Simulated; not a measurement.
# Ga8As4P3: the cost of one run

Computed with an electronic-structure code (DFT PBE, scalar-relativistic, plane waves, PAW, unless a step's input says otherwise).

## 1. The structure to begin with

Symmetry: R3m, No. 160, trigonal system. Conventional cell: a = 7.953 Å, b = 7.953 Å, c = 19.494 Å, α = 90.00°, β = 90.00°, γ = 120.00°. Ga (site symmetry 3m) has 3 P at 2.42 Å and 1 As at 2.48 Å as nearest neighbours. Ga (site symmetry m) has 2 P at 2.42 Å and 1 As at 2.48 Å as nearest neighbours. Around Ga (site symmetry 3m) lie 3 As at 2.45 Å. Around Ga (site symmetry m) lie 1 P at 2.39 Å and 3 As at 2.45 Å. P (site symmetry m) is surrounded by 4 Ga at 2.39 to 2.42 Å. As (site symmetry 3m) has 4 Ga at 2.45 to 2.48 Å as nearest neighbours. Around As (site symmetry m) lie 4 Ga at 2.45 to 2.48 Å.

The cell carries a charge of +3 e.

Structure file:

```
Ga P As
1.0
     3.97633   -6.88720    0.00000
    -3.97633   -6.88720    0.00000
     0.00000   -4.59147   -6.49807
Ga P As
8 3 4
Direct
  0.49746 0.49746 0.00761
  0.99746 0.49746 0.00761
  0.49746 0.99746 0.00761
  0.99746 0.99746 0.00761
  0.00264 0.00264 0.49209
  0.50264 0.00264 0.49209
  0.00264 0.50264 0.49209
  0.50264 0.50264 0.49209
  0.62505 0.12505 0.12486
  0.12505 0.62505 0.12486
  0.62505 0.62505 0.12486
  0.62485 0.62485 0.62544
  0.12485 0.62485 0.62544
  0.62485 0.12485 0.62544
  0.12485 0.12485 0.62544
```

It goes back to an entry of the Materials Project.

It is built from the cell relaxed beforehand with the same method (22.24 Å³/atom).

## 2. The vacancy and the jump

The supercell lacks one P atom, at fractional position (0.125, 0.125, 0.125), and holds 15 atoms and a charge of +3 e on a uniform background. Atom 9 (P), 3.98 Å away, is to jump into the empty site. The cell is fixed.

## 3. Relaxing around the vacancy

File input.yaml:

```yaml
crystal:
  lattice:
    - [3.9763283417, -6.8872027154, 0.0]
    - [-3.9763283417, -6.8872027154, 0.0]
    - [0.0, -4.5914684769, -6.4980656026]
  atoms:
    - { symbol: Ga, position: [0.4974648974, 0.4974648974, 0.0076053079] }
    - { symbol: Ga, position: [0.9974648974, 0.4974648974, 0.0076053079] }
    - { symbol: Ga, position: [0.4974648974, 0.9974648974, 0.0076053079] }
    - { symbol: Ga, position: [0.9974648974, 0.9974648974, 0.0076053079] }
    - { symbol: Ga, position: [0.0026352228, 0.0026352228, 0.4920943316] }
    - { symbol: Ga, position: [0.5026352228, 0.0026352228, 0.4920943316] }
    - { symbol: Ga, position: [0.0026352228, 0.5026352228, 0.4920943316] }
    - { symbol: Ga, position: [0.5026352228, 0.5026352228, 0.4920943316] }
    - { symbol: P, position: [0.6250471332, 0.1250471332, 0.1248586003] }
    - { symbol: P, position: [0.1250471332, 0.6250471332, 0.1248586003] }
    - { symbol: P, position: [0.6250471332, 0.6250471332, 0.1248586003] }
    - { symbol: As, position: [0.6248527366, 0.6248527366, 0.6254417902] }
    - { symbol: As, position: [0.1248527366, 0.6248527366, 0.6254417902] }
    - { symbol: As, position: [0.6248527366, 0.1248527366, 0.6254417902] }
    - { symbol: As, position: [0.1248527366, 0.1248527366, 0.6254417902] }
total_charge: 3
basis:
  ecutwfc: 420
kpoints:
  mp_grid: { grid: [3, 3, 4] }
hamiltonian:
  xc: pbe
scf:
  occupations: { method: gaussian, width: 0.05 }
output:
  forces: true
  stress: true
  eigenvalues: true
  write_density: true
  write_potential: true
  elf: true
  volumetric_format: npy
relax:
  adjacent_minimum: "off"
  f_tol: 0.02
  max_steps: 50
```

The run is started by

```
$ dft run input.yaml --threads 4 --pin off --max-ram 9216MiB --backend cpu --events-out ev --progress --plain --runs-dir out
```

What time and memory should one allow on 4 threads of Intel Xeon Platinum 8259CL at 2.50GHz (Skylake/Cascade Lake), shared host?

About 2.2 min, with a peak of 1.3 GiB.
